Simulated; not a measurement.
# CH6NSb: one molecule under many settings, part 2 of 2

Gaussian basis; the settings change from run to run. The steps go on from the part before.

## 7. B3LYP5/def2-TZVPP

Set apart from the defaults: atoms shaken by 0.15 Å.

File in.yaml:

```yaml
crystal:
  periodic: [false, false, false]
  atoms:
    - {symbol: C, position_ang: [-1.163896, 0.646272, -0.897283]}
    - {symbol: Sb, position_ang: [0.939041, -0.508915, -0.643411]}
    - {symbol: N, position_ang: [0.371817, -1.074827, 1.073632]}
    - {symbol: H, position_ang: [-1.521043, -0.113669, -1.441696]}
    - {symbol: H, position_ang: [-0.793482, 1.583840, -1.668671]}
    - {symbol: H, position_ang: [-1.169605, 1.428794, 0.033352]}
    - {symbol: H, position_ang: [2.004673, 0.629088, -0.049505]}
    - {symbol: H, position_ang: [0.368736, -0.916036, 1.955820]}
    - {symbol: H, position_ang: [1.001843, -2.053875, 1.536298]}
basis:
  gaussian: {orbitals: def2-TZVPP}
hamiltonian: {xc: {name: B3LYP5}}
```

The run is started by

```
> dft run in.yaml --threads 2 --pin off --events-out ev --progress --plain --max-ram 4352MiB
```

Output, cut to the lines that bear on the results:

```text
Functional definition: B3LYP5
  name "B3LYP5"
  cite "Stephens, Devlin, Chabalowski & Frisch, J. Phys. Chem. 98, 11623 (1994) doi:10.1021/j100096a001"
  cite "Becke, Phys. Rev. A 38, 3098 (1988) doi:10.1103/PhysRevA.38.3098"
  cite "Lee, Yang & Parr, Phys. Rev. B 37, 785 (1988) doi:10.1103/PhysRevB.37.785"
  cite "Vosko, Wilk & Nusair, Can. J. Phys. 58, 1200 (1980) doi:10.1139/p80-159"
[...]
1125 factors; their error is unknown
[...]
mean field -9157.58517059 eV, -336.5350477850 hartree, gradient 4.1e-5 eV, S^2 0.000000; 0 other end points of the search recorded, 0 dependent functions left out
reference -9157.58543630 eV, -336.5350575498 hartree; 21, 21 occupied and 175, 175 virtual orbitals, 1125 factors
Total energy: -9157.58543630 eV, -336.5350575498 hartree
```

It took 3 s on 2 threads of Arm Neoverse V1, shared host; peak memory 0.29 GiB.

## 8. PBE0/def2-TZVPP

This run has D3(BJ) with three-body dispersion.

File in.yaml:

```yaml
crystal:
  periodic: [false, false, false]
  atoms:
    - {symbol: C, position_ang: [-0.861770, 0.702632, -0.885918]}
    - {symbol: Sb, position_ang: [0.929105, -0.465239, -0.669590]}
    - {symbol: N, position_ang: [0.367299, -1.249361, 1.125769]}
    - {symbol: H, position_ang: [-1.684263, 0.034187, -1.139183]}
    - {symbol: H, position_ang: [-0.731975, 1.435045, -1.683909]}
    - {symbol: H, position_ang: [-1.086949, 1.218186, 0.047227]}
    - {symbol: H, position_ang: [1.833661, 0.886618, -0.092441]}
    - {symbol: H, position_ang: [0.369759, -0.580092, 1.884929]}
    - {symbol: H, position_ang: [0.953533, -2.028374, 1.396115]}
basis:
  gaussian: {orbitals: def2-TZVPP}
hamiltonian: {xc: {name: PBE0}, dispersion: d3bjatm}
output: {forces: true}
```

Launched as before.

Output, cut to the lines that bear on the results:

```text
Functional definition: PBE0
  name "PBE0"
  cite "Adamo & Barone, J. Chem. Phys. 110, 6158 (1999) doi:10.1063/1.478522"
  cite "Perdew, Burke & Ernzerhof, Phys. Rev. Lett. 77, 3865 (1996) doi:10.1103/PhysRevLett.77.3865"
  parent pbe
[...]
1130 factors; their error is unknown
[...]
mean field -9160.57938668 eV, -336.6450831969 hartree, gradient 2.0e-5 eV, S^2 0.000000; 0 other end points of the search recorded, 0 dependent functions left out
[...]
reference -9160.57941681 eV, -336.6450843042 hartree; 21, 21 occupied and 175, 175 virtual orbitals, 1130 factors
Total energy: -9160.73232169 eV, -336.6507034549 hartree
Atom 0 at    -0.861770     0.702632    -0.885918 Å, force    -0.021472     0.011399    -0.004053 eV/Å
Atom 1 at     0.929105    -0.465239    -0.669590 Å, force    -0.002441     0.004683     0.001616 eV/Å
Atom 2 at     0.367299    -1.249361     1.125769 Å, force     0.006367    -0.007772     0.029114 eV/Å
Atom 3 at    -1.684263     0.034187    -1.139183 Å, force     0.021015     0.017140     0.005551 eV/Å
Atom 4 at    -0.731975     1.435045    -1.683909 Å, force    -0.003413    -0.019242     0.022017 eV/Å
Atom 5 at    -1.086949     1.218186     0.047227 Å, force     0.008251    -0.013283    -0.023288 eV/Å
Atom 6 at     1.833661     0.886618    -0.092441 Å, force     0.000054    -0.000911     0.000538 eV/Å
Atom 7 at     0.369759    -0.580092     1.884929 Å, force     0.009439    -0.029759    -0.028207 eV/Å
Atom 8 at     0.953533    -2.028374     1.396115 Å, force    -0.017800     0.037744    -0.003289 eV/Å
Dipole moment:     0.078961     0.075193     0.065375 e Å
```

Run time: 4.6 s. Hardware: 2 threads of Arm Neoverse V1, shared host; peak memory 0.4 GiB.

Largest force 0.042 eV/Å, dipole 0.61 D.

## 9. wPBEh/def2-mTZVP

Options: charge +1, multiplicity 2, restricted open-shell orbitals, atoms shaken by 0.15 Å.

File in.yaml:

```yaml
crystal:
  periodic: [false, false, false]
  atoms:
    - {symbol: C, position_ang: [-0.866992, 0.881057, -0.692406]}
    - {symbol: Sb, position_ang: [0.935397, -0.407228, -0.722422]}
    - {symbol: N, position_ang: [0.475760, -1.165637, 1.338050]}
    - {symbol: H, position_ang: [-1.654537, 0.087348, -1.091836]}
    - {symbol: H, position_ang: [-0.770818, 1.541695, -1.741009]}
    - {symbol: H, position_ang: [-1.119569, 1.193653, 0.401345]}
    - {symbol: H, position_ang: [2.043327, 0.604856, -0.037220]}
    - {symbol: H, position_ang: [0.413669, -0.735978, 1.763077]}
    - {symbol: H, position_ang: [0.474128, -2.067190, 1.126134]}
basis:
  gaussian: {orbitals: def2-mTZVP}
total_charge: 1
magnetization: {spin_polarized: false, initial_magnetization: 1}
hamiltonian: {xc: {name: wPBEh}}
output: {forces: true}
```

Same command.

Output, cut to the lines that bear on the results:

```text
Functional definition: wPBEh
  name "wPBEh"
  cite "Heyd, Scuseria & Ernzerhof, J. Chem. Phys. 118, 8207 (2003) doi:10.1063/1.1564060"
  cite "Krukau, Vydrov, Izmaylov & Scuseria, J. Chem. Phys. 125, 224106 (2006) doi:10.1063/1.2404663"
  cite "Heyd & Scuseria, J. Chem. Phys. 120, 7274 (2004) doi:10.1063/1.1668634"
  cite "Ernzerhof & Perdew, J. Chem. Phys. 109, 3313 (1998) doi:10.1063/1.476928"
  cite "Perdew, Burke & Ernzerhof, Phys. Rev. Lett. 77, 3865 (1996) doi:10.1103/PhysRevLett.77.3865"
  parent pbe
[...]
960 factors; integrals over basis functions are off by at most 1.1e-3 eV
111 factors; integrals over basis functions are off by at most 3.5e-7 eV
[...]
mean field -9139.39294043 eV, -335.8664956579 hartree, gradient 1.8e-5 eV, S^2 0.750000; 3 other end points of the search recorded, 0 dependent functions left out
[...]
reference -9139.39298097 eV, -335.8664971474 hartree; 21, 20 occupied and 71, 72 virtual orbitals, 960 factors
Total energy: -9139.39298097 eV, -335.8664971474 hartree
Atom 0 at    -0.866992     0.881057    -0.692406 Å, force    -1.510231    -1.189770    -2.202923 eV/Å
Atom 1 at     0.935397    -0.407228    -0.722422 Å, force    -0.740682    -0.522109    -0.088713 eV/Å
Atom 2 at     0.475760    -1.165637     1.338050 Å, force     9.083793   -51.641604   -60.277075 eV/Å
Atom 3 at    -1.654537     0.087348    -1.091836 Å, force     1.321702     1.577343     1.268438 eV/Å
Atom 4 at    -0.770818     1.541695    -1.741009 Å, force    -0.084582    -0.861756     3.502042 eV/Å
Atom 5 at    -1.119569     1.193653     0.401345 Å, force     0.416700     0.297779    -2.548084 eV/Å
Atom 6 at     2.043327     0.604856    -0.037220 Å, force     0.507892     0.937773     0.536373 eV/Å
Atom 7 at     0.413669    -0.735978     1.763077 Å, force    -8.402948    56.286216    58.736728 eV/Å
Atom 8 at     0.474128    -2.067190     1.126134 Å, force    -0.591644    -4.883872     1.073216 eV/Å
Dipole moment:    -0.260715    -0.175820     0.466507 e Å
```

It took 9 s on 2 threads of Arm Neoverse V1, shared host; peak memory 0.27 GiB.

Largest force 81.785 eV/Å.

## 10. r2SCAN50/def2-mTZVP

Set apart from the defaults: multiplicity 3, coordinates scaled by 0.96, high accuracy.

File in.yaml:

```yaml
crystal:
  periodic: [false, false, false]
  atoms:
    - {symbol: C, position_ang: [-0.827299, 0.674526, -0.850482]}
    - {symbol: Sb, position_ang: [0.891941, -0.446629, -0.642806]}
    - {symbol: N, position_ang: [0.352607, -1.199386, 1.080738]}
    - {symbol: H, position_ang: [-1.616893, 0.032819, -1.093616]}
    - {symbol: H, position_ang: [-0.702696, 1.377643, -1.616553]}
    - {symbol: H, position_ang: [-1.043471, 1.169459, 0.045338]}
    - {symbol: H, position_ang: [1.760315, 0.851153, -0.088743]}
    - {symbol: H, position_ang: [0.354968, -0.556889, 1.809532]}
    - {symbol: H, position_ang: [0.915392, -1.947239, 1.340270]}
basis:
  gaussian: {orbitals: def2-mTZVP}
magnetization: {spin_polarized: true, initial_magnetization: 2}
hamiltonian: {xc: {name: r2SCAN50}}
accuracy: high
```

The command is unchanged.

Output, cut to the lines that bear on the results:

```text
Functional definition: r2SCAN50
  name "r2SCAN50"
  cite "Bursch, Neugebauer, Ehlert & Grimme, J. Chem. Phys. 156, 134105 (2022) doi:10.1063/5.0086040"
  cite "Furness, Kaplan, Ning, Perdew & Sun, J. Phys. Chem. Lett. 11, 8208 (2020) doi:10.1021/acs.jpclett.0c02405"
  cite "Furness, Kaplan, Ning, Perdew & Sun, J. Phys. Chem. Lett. 11, 9248 (2020) doi:10.1021/acs.jpclett.0c03077"
  parent r2scan
[...]
2003 factors; integrals over basis functions are off by at most 3.8e-9 eV
[...]
mean field -9156.70811141 eV, -336.5028164546 hartree, gradient 7.4e-8 eV, S^2 2.007799; 4 other end points of the search recorded, 0 dependent functions left out
reference -9156.70811362 eV, -336.5028165357 hartree; 22, 20 occupied and 70, 72 virtual orbitals, 2003 factors
Total energy: -9156.70811362 eV, -336.5028165357 hartree
```

Wall time 35 s (2 threads of Arm Neoverse V1, shared host); peak memory 0.6 GiB.

⟨S²⟩ 2.008.

## 11. The runs in one table

| level | charge | multiplicity | geometry | functions | energy (eV) | time |
| --- | --- | --- | --- | --- | --- | --- |
| BLYP/def2-TZVP | 1 | 2 | relaxed | 148 | -9152.577 | 15 s |
| r2SCAN0/def2-TZVP | 1 | 2 | relaxed | 148 | -9154.329 | 22 s |
| B97M-V/def2-TZVPP | 0 | 1 | relaxed, point charge | 196 | -9163.579 | 59 s |
| RPBE/ANO-RCC-VTZP | 0 | 1 | relaxed | 212 | -178976.373 | 11 s |
| PBEsol/def2-SVP | 0 | 1 | shaken | 84 | -9138.508 | 1.1 s |
| B3LYP5/def2-TZVPP | 0 | 1 | shaken | 196 | -9157.585 | 3 s |
| PBE0/def2-TZVPP | 0 | 1 | relaxed | 196 | -9160.732 | 4.6 s |
| wPBEh/def2-mTZVP | 1 | 2 | shaken | 92 | -9139.393 | 9 s |
| r2SCAN50/def2-mTZVP | 0 | 3 | scaled | 92 | -9156.708 | 35 s |

## 12. What came out

What follows sums up all 2 parts.

| quantity | value |
| --- | --- |
| runs | 9 |
| quickest | PBEsol/def2-SVP, 1.1 s |
| slowest | B97M-V/def2-TZVPP, 59 s |
| spread of total energies, same state and geometry | 169815.6 eV |
| dipole, same state and geometry | 0.52 to 0.61 D |

In words: Run time spans a factor of 51, from PBEsol/def2-SVP to B97M-V/def2-TZVPP. The jobs differ in tasks and options as well as level. Total energies at one charge and spin differ by 169816 eV between levels, so only differences within one level mean anything. Some of these runs are scalar-relativistic and others not, which shifts the totals of all-electron atoms past neon by eV; core potentials, where a basis has them, take the core out of the total altogether. At the PBE0-D4/def2-TZVP geometry and in the same state, runs without warnings or point charges leave forces up to 0.84 eV/Å (RPBE/ANO-RCC-VTZP), against 2.8 eV/Å where the atoms were moved.
